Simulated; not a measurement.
# ScBPt3: a relaxation, part 2 of 2

Aim: relax the cell and atoms of ScBPt3.

DFT PBE, scalar-relativistic, plane waves, PAW.

### 4 Outcome

What follows sums up all 2 parts. Changes of volume or cell count from the first structure of part 1.

| quantity | value |
| --- | --- |
| relaxed cell | a = 4.255 Å, b = 4.255 Å, c = 4.255 Å, α = 90.00°, β = 90.00°, γ = 90.00° |
| space group (0.01 Å) | Pm-3m (No. 221) |
| volume | 15.40 Å³/atom |
| formation energy (elements from runs with the same settings, not shown) | -0.64 eV/atom |
| gap on the mesh | none (metal) |

In words: The cell shrank by 0.5 % in volume on relaxing. The runs treat Pt without spin-orbit coupling.

Wall times with 5 atoms in the input: PBE single point, 2.4 s; PBE cell relaxation, 26 s. They ran on one thread of Arm Neoverse V1. Each time covers all that its run computed. The hosts were shared, and the program was a development build.
